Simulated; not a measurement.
# CO on a BN(101) slab cut from the R3m phase: a probe moved over the surface at fixed height

How does the energy of CO on a BN(101) slab cut from the R3m phase (12 atoms of substrate and one adsorbate in a 2 × 1 cell) change over two coordinates at once? A grid of runs gives the map.

Method: DFT PBE+D3(BJ), scalar-relativistic, plane waves, PAW.

8 further runs of the same task are left out: 8 set aside as unsound or not needed.

### Step 1. The structure to begin with

It takes space group R3m (No. 160, trigonal). Conventional cell: a = 2.505 Å, b = 2.505 Å, c = 9.893 Å, α = 90.00°, β = 90.00°, γ = 120.00°. B (site symmetry 3m) is surrounded by 3 N at 1.45 Å. N (site symmetry 3m) has 3 B at 1.45 Å as nearest neighbours.

Structure file:

```
CELL_PARAMETERS angstrom
1.25270 0.72324 3.29752
-1.25270 0.72324 3.29752
0.00000 -1.44649 3.29752
ATOMIC_POSITIONS crystal
B 0.99970 0.99970 0.99970
N 0.33274 0.33274 0.33274
```

It goes back to an entry of the Materials Project, which need not be the stable form.

This cell was relaxed beforehand with the same method: volume 8.96 Å³/atom, gap on the mesh 4.24 eV.

### Step 2. Plan of the scan

Atoms count from 1 in the order of the input.

CO (O end down) is moved over the surface cell at a fixed height above a rigid substrate; the origin of the map has the adsorbate above B11; the height is held at 3.20 Å.

- position of O13 along the first surface vector, from above B11: 4 values from 0.00 to 0.75, periodic
- position of O13 along the second surface vector, from above B11: 4 values from 0.00 to 0.75, periodic

Nothing else is relaxed. Points are written as (first, second).

The two vectors of the plane (Å): (2.505, 0.000, 0.000); (-1.253, 3.376, 0.000).

Below, 8 of the grid's runs; all are launched alike.

### Step 3. The run at (0/4, 0/4) of the map's two axes

The cell repeats along c, and a dipole correction in the vacuum removes the field between the copies.

File input.yaml:

```yaml
crystal:
  lattice:
    - [5.0107822412, 0.0, 0.0]
    - [-1.2526955603, 3.3759068938, 0.0]
    - [0.0, 0.0, 23.8909407757]
  atoms:
    - { symbol: "N", position: [0.0225224602, 0.0900898407, 0.1674274796] }
    - { symbol: "N", position: [0.5225224602, 0.0900898407, 0.1674274796] }
    - { symbol: B, position: [0.28420514, 0.1368205599, 0.1969715097] }
    - { symbol: B, position: [0.78420514, 0.1368205599, 0.1969715097] }
    - { symbol: "N", position: [0.3069455749, 0.2277822996, 0.2561370414] }
    - { symbol: "N", position: [0.8069455749, 0.2277822996, 0.2561370414] }
    - { symbol: B, position: [0.0673540776, 0.2694190198, 0.2840931588] }
    - { symbol: B, position: [0.5673540776, 0.2694190198, 0.2840931588] }
    - { symbol: "N", position: [0.0866484753, 0.34662761, 0.3466905495] }
    - { symbol: "N", position: [0.5866484753, 0.34662761, 0.3466905495] }
    - { symbol: B, position: [0.3437108416, 0.3748773482, 0.3742397949] }
    - { symbol: B, position: [0.8437108416, 0.3748773482, 0.3742397949] }
    - { symbol: O, position: [0.3437108416, 0.3748773482, 0.5081817786] }
    - { symbol: C, position: [0.3437108416, 0.3748773482, 0.556317179] }
basis:
  ecutwfc: 420
kpoints:
  mp_grid: { grid: [6, 8, 1] }
hamiltonian:
  xc: pbe
  pseudopotentials: { kind: paw, paw: { folder: soft_1 } }
  dispersion: d3bj
scf:
  occupations: { method: gaussian, width: 0.05 }
output:
  forces: true
  eigenvalues: true
efield:
  axis: 3
  dipole_correction: true
  ramp_width: 0.04
```

The run is started by

```console
dft run input.yaml --threads 1 --pin off --max-ram 3072MiB --backend cpu --events-out ev --progress --plain --runs-dir out
```

The program printed, cut to the lines that bear on the results:

```text
Warning: RAYON_NUM_THREADS=1 ignored (pool sized by the plan → 1); use --threads N
[...]
Pseudopotentials: kind: paw
Pseudopotential: N, paw, valence charge 5, recommended cutoff 420 eV (normal), <dir>
Pseudopotential: B, paw, valence charge 3, recommended cutoff 420 eV (normal), <dir>
Pseudopotential: O, paw, valence charge 6, recommended cutoff 420 eV (normal), <dir>
Pseudopotential: C, paw, valence charge 4, recommended cutoff 420 eV (normal), <dir>
Functional definition: PBE
[...]
Crystal: 14 atoms, lattice volume = 404.138 Å³
Basis set: ecut = 420 eV, 7855 PW (Γ), exchange–correlation on 72×50×320 points (8 copies of the dense FFT grid, shifted against one another)
Bands: 43, of which v1, the nominal top of the filled ones, is band 29 counted from 1 (28 counted from 0)
Symmetry: 1 space group operations
Space group: P1 (ITA 1), of the structure as read, at distance tolerance 7.4e-5 Å
k-points: 26 of 48 (time reversal used)
[...]
SCF iter   1: F=—  HF=-4076.347507 eV  |F-HF|=—  |Δ(HF+E_count)|=         —  Δρ=1.00e-1  dr2=1.04e2  ethr=3.10e-3  p=0.000 e·Å  D=1.19e-6 V/Å  ΔV_dip=-0.00 eV  dr2_dipole=2.40e1  V_vac-E_F(+/−)=8.56/8.56 eV  ⟨swp⟩=6.0  Hψ=5163  notcnv=0  defer=75
[...]
SCF iter  25: F=-4059.735016 eV  HF=-4059.735016 eV  |F-HF|=2.46e-8  |Δ(HF+E_count)|=   5.99e-8  Δρ=2.41e-6  dr2=5.16e-8  ethr=1.72e-10  p=0.312 e·Å  D=1.40e-1 V/Å  ΔV_dip=-3.34 eV  dr2_dipole=1.28e-8  V_vac-E_F(+/−)=5.17/8.51 eV  ⟨swp⟩=22.5  Hψ=8960  notcnv=0
[...]
SCF converged after 25 iterations
Free energy (F): -4059.735016 eV
[...]
E sigma→0 (E₀):  -4059.728516 eV
Entropy (-TS):   -0.013000 eV (-0.929 meV/atom)
Fermi energy:    -2.413900 eV
Dipole field:    D = 0.139704 V/Å  (p = 0.312015 e·Å, saw-weighted, corrected)
Work function:   Φ+ = 5.1662 eV   Φ− = 8.5038 eV
Levels:          The Fermi level and band energies are counted from a zero that moves with the ramp; work functions are not
[...]
--- Forces (eV/Å), atoms counted from 1 ---
  atom   1  N      0.00188573     0.24625948     1.78211075
  atom   2  N     -0.00216987     0.24607552     1.78322527
  atom   3  B     -0.00011682    -0.67366761    -3.91539650
  atom   4  B      0.00012877    -0.67652897    -3.92630592
  atom   5  N     -0.00031980     0.42681034     2.14311853
  atom   6  N     -0.00065822     0.43083181     2.15968739
  atom   7  B      0.02184973    -0.00670905    -0.02895500
  atom   8  B     -0.02159779    -0.01156907    -0.02891444
[...]
--- Band table (eV; the first three rows and the last of 26) ---
[...]
```

Wall time 2 min (1 thread of Intel Xeon Platinum 8259CL at 2.50GHz (Skylake/Cascade Lake), shared host); peak memory 0.76 GiB.

Read from this run: work function 5.17 eV (top face), 8.50 eV (bottom face); dipole along +c 0.312 e·Å per cell.

### Step 4. The run at (0/4, 1/4) of the map's two axes

Changes to input.yaml since step 3:

```diff
@@ -18,4 +18,4 @@
     - { symbol: B, position: [0.8437108416, 0.3748773482, 0.3742397949] }
-    - { symbol: O, position: [0.3437108416, 0.3748773482, 0.5081817786] }
-    - { symbol: C, position: [0.3437108416, 0.3748773482, 0.556317179] }
+    - { symbol: O, position: [0.3437108416, 0.6248773482, 0.5081817786] }
+    - { symbol: C, position: [0.3437108416, 0.6248773482, 0.556317179] }
 basis:
```

The run is started by

```console
dft run input.yaml --threads 1 --pin off --max-ram 3072MiB --backend cpu --events-out ev --progress --plain --runs-dir out
```

The program printed, cut to the lines that bear on the results:

```text
[...]
SCF converged after 26 iterations
Free energy (F): -4059.745519 eV
[...]
E sigma→0 (E₀):  -4059.739082 eV
Entropy (-TS):   -0.012875 eV (-0.920 meV/atom)
Fermi energy:    -2.447127 eV
Dipole field:    D = 0.136305 V/Å  (p = 0.304425 e·Å, saw-weighted, corrected)
Work function:   Φ+ = 5.2467 eV   Φ− = 8.5031 eV
Levels:          The Fermi level and band energies are counted from a zero that moves with the ramp; work functions are not
[...]
--- Forces (eV/Å), atoms counted from 1 ---
  atom   1  N      0.00356624     0.24698703     1.78791834
  atom   2  N     -0.00389634     0.24599030     1.78348811
  atom   3  B      0.00164965    -0.67252727    -3.91516174
  atom   4  B     -0.00170615    -0.67772774    -3.93127820
  atom   5  N      0.00002101     0.42749011     2.14321054
  atom   6  N     -0.00068556     0.42944569     2.15660490
  atom   7  B      0.01760003    -0.00383382    -0.02929873
  atom   8  B     -0.01738497    -0.01072718    -0.02568461
[...]
--- Band table (eV; the first three rows and the last of 26) ---
[...]
```

Wall time 2.1 min (1 thread of Intel Xeon Platinum 8259CL at 2.50GHz (Skylake/Cascade Lake), shared host); peak memory 0.73 GiB.

This gives work function 5.25 eV (top face), 8.50 eV (bottom face); dipole along +c 0.304 e·Å per cell.

### Step 5. The run at (1/4, 0/4) of the map's two axes

Changes to input.yaml since step 4:

```diff
@@ -18,4 +18,4 @@
     - { symbol: B, position: [0.8437108416, 0.3748773482, 0.3742397949] }
-    - { symbol: O, position: [0.3437108416, 0.6248773482, 0.5081817786] }
-    - { symbol: C, position: [0.3437108416, 0.6248773482, 0.556317179] }
+    - { symbol: O, position: [0.4687108416, 0.3748773482, 0.5081817786] }
+    - { symbol: C, position: [0.4687108416, 0.3748773482, 0.556317179] }
 basis:
```

The run is started by

```console
dft run input.yaml --threads 1 --pin off --max-ram 3072MiB --backend cpu --events-out ev --progress --plain --runs-dir out
```

The program printed, cut to the lines that bear on the results:

```text
Warning: RAYON_NUM_THREADS=1 ignored (pool sized by the plan → 1); use --threads N
[...]
[... 6 set-up lines as earlier in the session ...]
[...]
Crystal: 14 atoms, lattice volume = 404.138 Å³
Basis set: ecut = 420 eV, 7855 PW (Γ), exchange–correlation on 72×50×320 points (8 copies of the dense FFT grid, shifted against one another)
Bands: 43, of which v1, the nominal top of the filled ones, is band 29 counted from 1 (28 counted from 0)
[... 2 set-up lines as earlier in the session ...]
[...]
SCF converged after 24 iterations
Free energy (F): -4059.739231 eV
[...]
E sigma→0 (E₀):  -4059.732661 eV
Entropy (-TS):   -0.013140 eV (-0.939 meV/atom)
Fermi energy:    -2.428789 eV
Dipole field:    D = 0.138224 V/Å  (p = 0.308710 e·Å, saw-weighted, corrected)
Work function:   Φ+ = 5.2022 eV   Φ− = 8.5045 eV
Levels:          The Fermi level and band energies are counted from a zero that moves with the ramp; work functions are not
[...]
--- Forces (eV/Å), atoms counted from 1 ---
  atom   1  N      0.00216552     0.24601559     1.78381061
  atom   2  N     -0.00221462     0.24587613     1.78170623
  atom   3  B     -0.00096687    -0.67459558    -3.91687429
  atom   4  B      0.00106071    -0.67568685    -3.92608599
  atom   5  N     -0.00041118     0.42727046     2.14660152
  atom   6  N     -0.00089734     0.43140732     2.15834611
  atom   7  B      0.01562112    -0.00353643    -0.01811795
  atom   8  B     -0.01545104    -0.01487006    -0.03953243
[...]
--- Band table (eV; the first three rows and the last of 26) ---
[...]
```

Run time: 1.8 min. Hardware: 1 thread of Intel Xeon Platinum 8259CL at 2.50GHz (Skylake/Cascade Lake), shared host; peak memory 0.71 GiB.

From the log: work function 5.20 eV (top face), 8.50 eV (bottom face); dipole along +c 0.309 e·Å per cell.

### Step 6. The run at (0/4, 3/4) of the map's two axes

Changes to input.yaml since step 5:

```diff
@@ -18,4 +18,4 @@
     - { symbol: B, position: [0.8437108416, 0.3748773482, 0.3742397949] }
-    - { symbol: O, position: [0.4687108416, 0.3748773482, 0.5081817786] }
-    - { symbol: C, position: [0.4687108416, 0.3748773482, 0.556317179] }
+    - { symbol: O, position: [0.3437108416, 1.1248773482, 0.5081817786] }
+    - { symbol: C, position: [0.3437108416, 1.1248773482, 0.556317179] }
 basis:
```

The run is started by

```console
dft run input.yaml --threads 1 --pin off --max-ram 3072MiB --backend cpu --events-out ev --progress --plain --runs-dir out
```

The program printed, cut to the lines that bear on the results:

```text
[...]
SCF converged after 24 iterations
Free energy (F): -4059.749633 eV
[...]
E sigma→0 (E₀):  -4059.743234 eV
Entropy (-TS):   -0.012799 eV (-0.914 meV/atom)
Fermi energy:    -2.452140 eV
Dipole field:    D = 0.135847 V/Å  (p = 0.303401 e·Å, saw-weighted, corrected)
Work function:   Φ+ = 5.2570 eV   Φ− = 8.5025 eV
Levels:          The Fermi level and band energies are counted from a zero that moves with the ramp; work functions are not
[...]
--- Forces (eV/Å), atoms counted from 1 ---
  atom   1  N      0.00464792     0.24773817     1.78449967
  atom   2  N     -0.00479996     0.24904766     1.78963240
  atom   3  B     -0.00169472    -0.67442692    -3.91476738
  atom   4  B      0.00172762    -0.67821223    -3.93294621
  atom   5  N     -0.00075244     0.42591945     2.14235302
  atom   6  N     -0.00019997     0.42917592     2.15442435
  atom   7  B      0.01683607    -0.00585368    -0.02459658
  atom   8  B     -0.01667992    -0.01442372    -0.02465532
[...]
--- Band table (eV; the first three rows and the last of 26) ---
[...]
```

Run time: 1.8 min. Hardware: 1 thread of Intel Xeon Platinum 8259CL at 2.50GHz (Skylake/Cascade Lake), shared host; peak memory 0.73 GiB.

This gives work function 5.26 eV (top face), 8.50 eV (bottom face); dipole along +c 0.303 e·Å per cell.

[end of part 1 of 2]
